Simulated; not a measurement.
# Ionising neptunium step by step, Np to Np⁸⁺

Wanted: the ionisation ladder of neptunium and its errors against NIST. Each value is a difference of total energies (Δ-SCF).

Method: scalar-relativistic Kohn-Sham, PBEsol, spin-polarised, spherical densities, finite nucleus; open shells are filled with parallel spins first. Code: a radial shooting solver on a logarithmic mesh, Libxc functionals.

## (1) The system

```
element             : neptunium (Z = 93)
charges             : 0 to 8
first configuration : [Rn] 5f4 6d1 7s2
last configuration  : [Hg] 5f1 6p4
```

Outer shells as boxes (Hund's rule):

Np
```
[Rn] core
5f [↑ ][↑ ][↑ ][↑ ][  ][  ][  ]
6d [↑ ][  ][  ][  ][  ]
7s [↑↓]
```

Np⁸⁺
```
[Hg] core
5f [↑ ][  ][  ][  ][  ][  ][  ]
6p [↑↓][↑ ][↑ ]
```

## (2) Np, [Rn] 5f4 6d1 7s2

Settings of this run:

```text
Z 93
configuration [Rn] 5f4 6d1 7s2
relativity scalar-relativistic
functional pbe_sol,pbe_sol
spin polarised
nucleus finite rms 5.7436 fm
c 137.035999084
```

## (3) Np⁺, [Rn] 5f4 6d1 7s1

Input: that of step 2 with these lines changed.

```diff
@@ -1,3 +1,3 @@
 Z 93
-configuration [Rn] 5f4 6d1 7s2
+configuration [Rn] 5f4 6d1 7s1
 relativity scalar-relativistic
```

## (4) Np²⁺, [Rn] 5f5

Input: that of step 3 with these lines changed.

```diff
@@ -1,3 +1,3 @@
 Z 93
-configuration [Rn] 5f4 6d1 7s1
+configuration [Rn] 5f5
 relativity scalar-relativistic
```

## (5) Np³⁺, [Rn] 5f4

Input: that of step 4 with these lines changed.

```diff
@@ -1,3 +1,3 @@
 Z 93
-configuration [Rn] 5f5
+configuration [Rn] 5f4
 relativity scalar-relativistic
```

## (6) Np⁴⁺, [Rn] 5f3

Input: that of step 5 with these lines changed.

```diff
@@ -1,3 +1,3 @@
 Z 93
-configuration [Rn] 5f4
+configuration [Rn] 5f3
 relativity scalar-relativistic
```

## (7) Np⁵⁺, [Rn] 5f2

Input: that of step 6 with these lines changed.

```diff
@@ -1,3 +1,3 @@
 Z 93
-configuration [Rn] 5f3
+configuration [Rn] 5f2 7s0 6d0
 relativity scalar-relativistic
```

## (8) Np⁶⁺, [Rn] 5f1

Input: that of step 7 with these lines changed.

```diff
@@ -1,3 +1,3 @@
 Z 93
-configuration [Rn] 5f2 7s0 6d0
+configuration [Rn] 5f1 7s0 6d0
 relativity scalar-relativistic
```

## (9) Np⁷⁺, [Hg] 5f1 6p5

Input: that of step 8 with these lines changed.

```diff
@@ -1,3 +1,3 @@
 Z 93
-configuration [Rn] 5f1 7s0 6d0
+configuration [Hg] 5f1 6p5
 relativity scalar-relativistic
```

## (10) Np⁸⁺, [Hg] 5f1 6p4

Input: that of step 9 with these lines changed.

```diff
@@ -1,3 +1,3 @@
 Z 93
-configuration [Hg] 5f1 6p5
+configuration [Hg] 5f1 6p4 7s0 6d0
 relativity scalar-relativistic
```

Q: Predict the outcome of this session. Wanted: for each run, species; configuration; Δ-SCF; −ε(HOMO); NIST; error.

**Answer**, as computed:

```csv
species,configuration,Δ-SCF (eV),−ε(HOMO) (eV),NIST (eV),error (%)
Np,[Rn] 5f4 6d1 7s2,6.095,2.684,6.266 (exp.),-2.7
Np⁺,[Rn] 5f4 6d1 7s1,10.042,8.566,11.5 (semi-emp.),-12.7
Np²⁺,[Rn] 5f5,21.539,15.258,19.7 (semi-emp.),+9.3
Np³⁺,[Rn] 5f4,35.123,28.032,33.8 (semi-emp.),+3.9
Np⁴⁺,[Rn] 5f3,50.074,42.345,48 (theory),+4.3
Np⁵⁺,[Rn] 5f2,66.162,57.892,65 (theory),+1.8
Np⁶⁺,[Rn] 5f1,94.242,74.495,92 (theory),+2.4
Np⁷⁺,[Hg] 5f1 6p5,107.55,89.918,107 (theory),+0.5
```

Reference values: NIST Atomic Spectra Database (exp. measured, semi-emp. semi-empirical, theory a theoretical value adopted there). Per unit of the charge left behind, the cost jumps most at Np²⁺ ([Rn] 5f5): from 10.042 to 21.539 eV. There the highest level belongs to another shell. The Δ-SCF values miss the measured or semi-empirical entries by -0.5 % in the signed mean; the largest miss is -12.7 % (Np⁺). Minus the highest eigenvalue gives 44 to 88 % of the Δ-SCF value along the ladder. Open shells are spherical and high-spin; term and fine-structure splittings are not resolved. Spin-orbit splitting is averaged out at the scalar-relativistic level.

**Sources of the measured values.**

NIST Atomic Spectra Database reports: ionisation energy of Np 6.26554 eV.

Run times: 9 timed runs behind this took 0.33 to 4 s of wall time each (median 0.35 s), on one thread (processor not recorded).
